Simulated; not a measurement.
# MoS2 (R-3m): one cell under locks on the spin

What does it cost to force the spins of MoS2 (R-3m) into other sizes and orders? Cell and atoms stay fixed.

The COD entry's cell or inner coordinates are ideal or old and differ from later refinements, so a difference from it is no clean test against experiment.

Method: DFT LDA+U (U_eff = 2 eV on Mo d), plane waves, PAW.

**1. Starting point**

It takes space group R-3m (No. 166, trigonal). Conventional cell: a = 3.171 Å, b = 3.171 Å, c = 18.345 Å, α = 90.00°, β = 90.00°, γ = 120.00°. Around Mo (site symmetry -3m) lie 6 S at 2.39 Å. Around S (site symmetry 3m) lie 3 Mo at 2.39 Å.

Coordinates:

```
Mo S
1.0
     1.58550    0.91539    6.11500
    -1.58550    0.91539    6.11500
     0.00000   -1.83078    6.11500
Mo S
1 2
Direct
  0.00000 0.00000 0.00000
  0.75000 0.75000 0.75000
  0.25000 0.25000 0.25000
```

The runs: ferromagnetic start, free, symmetry kept, no search; ferromagnetic start, free, natural orbitals of the symmetric run filled by rank; total moment held at first, then free, 1.00 μB per cell; total moment locked, 2.20 μB per cell; ferromagnetic start, free, default search.

**2. Ferromagnetic start, free, symmetry kept, no search**

Input file input.yaml:

```yaml
crystal:
  lattice:
    - [1.58550029, 0.91538902, 6.11499825]
    - [-1.58550029, 0.91538902, 6.11499825]
    - [0.0, -1.83077804, 6.11499825]
  atoms:
    - { symbol: Mo, position: [0.0, 0.0, 0.0], spin: 2.0 }
    - { symbol: S, position: [0.75, 0.75, 0.75] }
    - { symbol: S, position: [0.25, 0.25, 0.25] }
basis:
  ecutwfc: 420
  ecutrho_ratio: 4
kpoints:
  mp_grid: { grid: [7, 7, 7] }
hamiltonian:
  xc: lda
  hubbard: { sites: [{ site: 0, l: d, u_eff: 2.0 }] }
scf:
  occupations: { method: gaussian, width: 0.05 }
  lower_state_search: "off"
  max_iter: 150
output:
  forces: true
  stress: true
  eigenvalues: true
  populations: true
  hubbard: { sites: [{ site: 0, l: d }] }
magnetization:
  spin_polarized: true
```

Launch:

```console
> dft run input.yaml --threads 2 --pin off --max-ram 3072MiB --backend cpu --events-out ev --progress --plain --runs-dir out
```

Standard output, shortened:

```text
Warning: RAYON_NUM_THREADS=2 ignored (pool sized by the plan → 2); use --threads N
[...]
Mo: projections on atomic orbitals take those of the free atom [Ar 3d10] 4s2 4p6 4d5 5s1, of charge +0.00 (hamiltonian.pseudopotentials.projection_atoms); the dataset's partial waves leave at most 6.0e-6 of an orbital's norm unspanned inside its sphere
S: projections on atomic orbitals take those of the free atom [Ne] 3s2 3p4, of charge +0.00 (hamiltonian.pseudopotentials.projection_atoms); the dataset's partial waves leave at most 1.6e-7 of an orbital's norm unspanned inside its sphere
[...]
Pseudopotentials: kind: paw
Pseudopotential: Mo, paw, valence charge 14, recommended cutoff 420 eV (normal), Mo.paw
Pseudopotential: S, paw, valence charge 6, recommended cutoff 420 eV (normal), S.paw
Functional definition: SPW92
[...]
Crystal: 3 atoms, lattice volume = 53.250 Å³
[...]
WARN: the starting moments were not kept: the SCF closed with an absolute magnetisation of 1.3e-5 μB, where they sum to 2 μB in size (1 site). That is at most 0.1 of that sum. Measured as dr2_m measures the in/out step, that magnetisation stands 4.5e-11 eV from none, at or under the [...]
  k-point 0 ↑: bands = ["-50.6754", "-24.8172", "-24.7197", "-24.7197", "-4.1821", "-2.5176", "3.8337", "6.7837", "6.7837", "9.2187", "9.6361", "9.7864", "9.7864", "10.7432", "10.7432", "14.3694", "14.3694", "16.9726"]
[...]
Occupation matrices written to <dir>
--- Löwdin populations: 3 sites ---
  site symbol       q [e]    m [muB]
     0     Mo     13.6952     0.0000
     1      S      6.0511     0.0000
     2      S      6.0511     0.0000
  spilling = 0.007798 (of n_electrons = 26.000000)
--- Occupation matrices: 1 shell (run DFT+U table (all-electron-ortho-atomic); ε = 5.44e-4) ---
  Mo0 d_4D: site group D3d (-3m)
  Mo0 d_4D up     Tr n = 2.5993  λ = 0.467 0.467 0.539 0.563 0.563  [2× x2-y2 0.33 Eg(1.00) | z2 1.00 A1g(1.00) | 2× xz 0.33 Eg(1.00)]
  Mo0 d_4D dn     Tr n = 2.5993  λ = 0.467 0.467 0.539 0.563 0.563  [2× x2-y2 0.33 Eg(1.00) | z2 1.00 A1g(1.00) | 2× xz 0.33 Eg(1.00)]
  Tr n, λ and their labels are of the run-group-symmetrised matrices; stabiliser: 24 of 24 elements of G0×{1,Θ} (closed), max defect 9.0e-6 at τ = 1.2e-4
```

Wall time 6 s (2 threads of Arm Neoverse V1, shared host); peak memory 0.39 GiB.

Result: no gap, pressure 0.2 GPa, no moment over 0.05 μB in any sphere, largest force component 0.57 eV/Å, 12 symmetry operations imposed.

How the shells are filled (orbitals counted by the eigenvalues of the occupation matrices):

```
         shell  channel  electrons  over 0.8  0.2 to 0.8  under 0.2
Mo 4d (atom 1)       up       2.60         0           5          0
Mo 4d (atom 1)     down       2.60         0           5          0
```

[end of part 1 of 3]
